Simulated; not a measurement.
**TiFe: an energy map of one atom**

This session takes TiFe and sets out to map the energy of atom 2 (Fe) over a plane.

Computed with an electronic-structure code (DFT PBEsol, scalar-relativistic, plane waves, PAW, unless a step's input says otherwise).

**1. The system as given**

The structure is cubic, space group Pm-3m (No. 221). Conventional cell: a = 2.976 Å, b = 2.976 Å, c = 2.976 Å, α = 90.00°, β = 90.00°, γ = 90.00°. Ti (site symmetry m-3m) is surrounded by 8 Fe at 2.58 Å. Fe (site symmetry m-3m) is surrounded by 8 Ti at 2.58 Å.

Coordinates:

```xyz
2
Lattice="2.9760 0.0000 0.0000 0.0000 2.9760 0.0000 0.0000 0.0000 2.9760" Properties=species:S:1:pos:R:3 pbc="T T T"
Ti    1.4880    1.4880    1.4880
Fe    0.0000    0.0000    0.0000
```

The cell is taken as given, not relaxed at this level.

**2. Zero of energy**

Reference values: F = -6923.6424 eV; pressure -11.30 GPa; largest force 0.000 eV/Å; gap on the mesh none (metal). It was computed beforehand with the settings of the runs below.

**3. Setting up an energy map of one atom**

Atom 2 (Fe) is moved by p along (0.707, 0.707, 0.000) and q along (0.000, 0.000, 1.000) (Å), all else fixed; its images in the other cells move with it. Points alike by symmetry are run once.

**4. p = -0.450, q = -0.450**

Contents of input.yaml:

```yaml
crystal:
  lattice:
    - [2.976, 0.0, 0.0]
    - [0.0, 2.976, 0.0]
    - [0.0, 0.0, 2.976]
  atoms:
    - { symbol: Ti, position: [0.5, 0.5, 0.5] }
    - { symbol: Fe, position: [-0.1069213883, -0.1069213883, -0.1512096774], spin: 0.14 }
basis:
  ecutwfc: 420
kpoints:
  mp_grid: { grid: [16, 16, 16] }
hamiltonian:
  xc: pbesol
scf:
  occupations: { method: gaussian, width: 0.15 }
output:
  forces: true
  stress: true
  eigenvalues: true
  populations: true
magnetization:
  spin_polarized: true
```

The run is started by

```console
dft run input.yaml --threads 1 --pin off --max-ram 2560MiB --backend cpu --events-out ev --progress --plain --runs-dir out
```

Output (excerpt; [...] marks lines left out):

```text
Warning: RAYON_NUM_THREADS=1 ignored (pool sized by the plan → 1); use --threads N
[...]
Pseudopotentials: kind: paw
Pseudopotential: Ti, paw, valence charge 12, recommended cutoff 420 eV (normal), Ti.paw
Pseudopotential: Fe, paw, valence charge 16, recommended cutoff 420 eV (normal), Fe.paw
Functional definition: PBEsol
[...]
Crystal: 2 atoms, lattice volume = 26.357 Å³
Basis set: ecut = 420 eV, 485 PW (Γ), exchange–correlation on 40×40×40 points (8 copies of the dense FFT grid, shifted against one another)
Bands: 19, of which v1, the nominal top of the filled ones, is band 14 counted from 1 (13 counted from 0)
Symmetry: 2 space group operations
Space group: Cm (ITA 8), of the structure as read, at distance tolerance 3.0e-5 Å
Magnetic group: BNS 8.32 (UNI 39), of the structure as read, at distance tolerance 3.0e-5 Å
k-points: 1098 of 4096 (time reversal used)
[...]
Starting moments: Σ|m| = 0.14 μB on 1 of 2 sites
[...]
SCF iter   1: F=—  HF=-6922.163162 eV  |F-HF|=—  |Δ(HF+E_count)|=         —  Δρ=7.03e-2 (↑7.03e-2 ↓5.59e-2)  dr2=2.85e0  dr2_m=2.05e-2  M=0.003 μB ∫|m|=0.021 μB  β_m=0.30  ethr=3.10e-3  ⟨swp⟩=3.5  Hψ=160178  notcnv=0
[...]
SCF iter  15: F=-6922.514534 eV  HF=-6922.514534 eV  |F-HF|=2.20e-10  |Δ(HF+E_count)|=   1.97e-9  Δρ=5.73e-7 (↑5.73e-7 ↓4.45e-7)  dr2=2.48e-10  dr2_m=6.67e-12  M=-0.000 μB ∫|m|=0.000 μB  ethr=7.81e-11  ⟨swp⟩=3.8  Hψ=134991  notcnv=0
[...]
WARN: the starting moments were not kept: the SCF closed with an absolute magnetisation of 5.6e-6 μB, where they sum to 0.14 μB in size (1 site). That is at most 0.1 of that sum. Measured as dr2_m measures the in/out step, that magnetisation stands 1.4e-11 eV from none, at or under the [...]
SCF converged after 15 iterations
Magnetization: -0.0000 μB (14.0000 up, 14.0000 down)
Absolute magnetization: 0.0000 μB (∫|ρ↑−ρ↓|, with the PAW one-centre terms)
Spin contamination: 0.0000 ħ² per cell (⟨S²⟩ above its minimum at these occupations)
Per-site moments (μB) at R_I (Å): [(-1.71235802672304e-6, 0.8056239262714381), (2.0688888081103314e-6, 0.8056239262714381)]
Free energy (F): -6922.514534 eV
[...]
E sigma→0 (E₀):  -6922.509361 eV
Entropy (-TS):   -0.010348 eV (-5.174 meV/atom)
Fermi energy:    16.750245 eV
[...]
--- Forces (eV/Å), atoms counted from 1 ---
  atom   1  Ti    -2.30699083    -2.30699083    -2.82090365
  atom   2  Fe     2.30698023     2.30698023     2.82089463
[...]
--- Stress (GPa, compression-positive) ---
       12.627373       4.406840       5.555248
        4.406840      12.627373       5.555248
        5.555246       5.555246       7.219338
  P = ⅓ Tr σ = 10.8247 GPa (108.247 kbar)
--- Band table (eV; the first three rows and the last of 2196) ---
  k-point 0 ↑: bands = ["-69.6640", "-39.5084", "-36.0455", "-35.7974", "-35.7797", "-15.7513", "-15.6854", "-15.6794", "9.6518", "12.8973", "13.3491", "15.0119", "15.9952", "16.0525", "17.5036", "18.1050", "19.6833", "19.8385", "21.1755"]
[...]
--- Löwdin populations: 2 sites ---
  site symbol       q [e]    m [muB]
     0     Ti     11.7351    -0.0000
     1     Fe     16.0128     0.0000
  spilling = 0.009003 (of n_electrons = 28.000000)
```

It took 3.3 min on 1 thread of Arm Neoverse V1, shared host; peak memory 1.3 GiB.

Per atom:

```csv
atom,Löwdin electrons
Ti1,11.73
Fe2,16.01
```

The Löwdin counts miss 0.25 of the 28 electrons, which the atomic orbitals do not span, so they are no charges.

**5. Point p = -0.450, q = 0.000**

Edit input.yaml of step 4 so:

```diff
@@ -7,3 +7,3 @@
     - { symbol: Ti, position: [0.5, 0.5, 0.5] }
-    - { symbol: Fe, position: [-0.1069213883, -0.1069213883, -0.1512096774], spin: 0.14 }
+    - { symbol: Fe, position: [-0.1069213883, -0.1069213883, 0.0], spin: 0.14 }
 basis:
```

The run is started by

```console
dft run input.yaml --threads 1 --pin off --max-ram 2560MiB --backend cpu --events-out ev --progress --plain --runs-dir out
```

Output (excerpt; [...] marks lines left out):

```text
Warning: RAYON_NUM_THREADS=1 ignored (pool sized by the plan → 1); use --threads N
[...]
Pseudopotentials: kind: paw
Pseudopotential: Ti, paw, valence charge 12, recommended cutoff 420 eV (normal), Ti.paw
Pseudopotential: Fe, paw, valence charge 16, recommended cutoff 420 eV (normal), Fe.paw
Functional definition: PBEsol
[...]
Crystal: 2 atoms, lattice volume = 26.357 Å³
Basis set: ecut = 420 eV, 485 PW (Γ), exchange–correlation on 40×40×40 points (8 copies of the dense FFT grid, shifted against one another)
Bands: 19, of which v1, the nominal top of the filled ones, is band 14 counted from 1 (13 counted from 0)
Symmetry: 4 space group operations
Space group: Amm2 (ITA 38), of the structure as read, at distance tolerance 3.0e-5 Å
Magnetic group: BNS 38.187 (UNI 285), of the structure as read, at distance tolerance 3.0e-5 Å
k-points: 657 of 4096 (time reversal used)
[...]
Starting moments: Σ|m| = 0.14 μB on 1 of 2 sites
[...]
WARN: the starting moments were not kept: the SCF closed with an absolute magnetisation of 2.3e-5 μB, where they sum to 0.14 μB in size (1 site). That is at most 0.1 of that sum. Measured as dr2_m measures the in/out step, that magnetisation stands 4.0e-10 eV from none, at or under the [...]
Spin contamination: 0.0000 ħ² per cell (⟨S²⟩ above its minimum at these occupations)
Per-site moments (μB) at R_I (Å): [(4.918539474523101e-6, 0.9178488546245839), (-1.397047211592243e-5, 0.9178488546245839)]
Free energy (F): -6923.165557 eV
[...]
E sigma→0 (E₀):  -6923.162063 eV
Entropy (-TS):   -0.006987 eV (-3.494 meV/atom)
Fermi energy:    16.814052 eV
[...]
--- Forces (eV/Å), atoms counted from 1 ---
  atom   1  Ti    -1.69225660    -1.69225660     0.00000000
  atom   2  Fe     1.69226854     1.69226854     0.00000000
[...]
--- Stress (GPa, compression-positive) ---
       -1.619758       3.018693       0.000000
        3.018693      -1.619758       0.000000
        0.000000       0.000000       1.279886
  P = ⅓ Tr σ = -0.6532 GPa (-6.532 kbar)
--- Band table (eV; the first three rows and the last of 1314) ---
  k-point 0 ↑: bands = ["-69.6859", "-39.6250", "-35.9355", "-35.9110", "-35.8226", "-15.8666", "-15.8530", "-15.8376", "9.5615", "12.9801", "13.4459", "15.3947", "16.0579", "16.1520", "17.4100", "18.2638", "19.6305", "19.8062", "20.5347"]
[...]
--- Löwdin populations: 2 sites ---
  site symbol       q [e]    m [muB]
     0     Ti     11.7305     0.0000
     1     Fe     15.9766    -0.0000
  spilling = 0.010461 (of n_electrons = 28.000000)
```

It took 4.6 min on 1 thread of Arm Neoverse V1, shared host; peak memory 0.92 GiB.

**6. At p = 0.000, q = -0.450**

Edit input.yaml of step 5 so:

```diff
@@ -7,3 +7,3 @@
     - { symbol: Ti, position: [0.5, 0.5, 0.5] }
-    - { symbol: Fe, position: [-0.1069213883, -0.1069213883, 0.0], spin: 0.14 }
+    - { symbol: Fe, position: [0.0, 0.0, -0.1512096774], spin: 0.14 }
 basis:
```

The run is started by

```console
dft run input.yaml --threads 1 --pin off --max-ram 2560MiB --backend cpu --events-out ev --progress --plain --runs-dir out
```

Output (excerpt; [...] marks lines left out):

```text
[...]
WARN: the starting moments were not kept: the SCF closed with an absolute magnetisation of 1.1e-5 μB, where they sum to 0.14 μB in size (1 site). That is at most 0.1 of that sum. Measured as dr2_m measures the in/out step, that magnetisation stands 9.6e-11 eV from none, at or under the [...]
SCF converged after 15 iterations
Magnetization: -0.0000 μB (14.0000 up, 14.0000 down)
Absolute magnetization: 0.0000 μB (∫|ρ↑−ρ↓|, with the PAW one-centre terms)
Spin contamination: 0.0000 ħ² per cell (⟨S²⟩ above its minimum at these occupations)
Per-site moments (μB) at R_I (Å): [(2.7336384281360606e-6, 0.9679022216346788), (-6.940063446767938e-6, 0.9679022216346788)]
Free energy (F): -6923.188115 eV
[...]
E sigma→0 (E₀):  -6923.184762 eV
Entropy (-TS):   -0.006707 eV (-3.354 meV/atom)
Fermi energy:    16.789487 eV
[...]
--- Forces (eV/Å), atoms counted from 1 ---
  atom   1  Ti     0.00000000     0.00000000    -2.09539817
  atom   2  Fe     0.00000000     0.00000000     2.09542811
[...]
--- Stress (GPa, compression-positive) ---
        0.272805       0.000000       0.000000
        0.000000       0.272805       0.000000
        0.000000       0.000000      -6.119573
  P = ⅓ Tr σ = -1.8580 GPa (-18.580 kbar)
--- Band table (eV; the first three rows and the last of 810) ---
  k-point 0 ↑: bands = ["-69.6883", "-39.6606", "-35.9134", "-35.9134", "-35.8510", "-15.9248", "-15.8721", "-15.8721", "9.5558", "12.7835", "13.7034", "15.3632", "16.1593", "16.1593", "17.0545", "18.6060", "19.6282", "19.6282", "20.4905"]
[...]
--- Löwdin populations: 2 sites ---
  site symbol       q [e]    m [muB]
     0     Ti     11.7330     0.0000
     1     Fe     15.9730    -0.0000
  spilling = 0.010501 (of n_electrons = 28.000000)
```

Run time: 2.9 min. Hardware: 1 thread of Arm Neoverse V1, shared host; peak memory 0.69 GiB.

(Continued in part 2 of 2.)
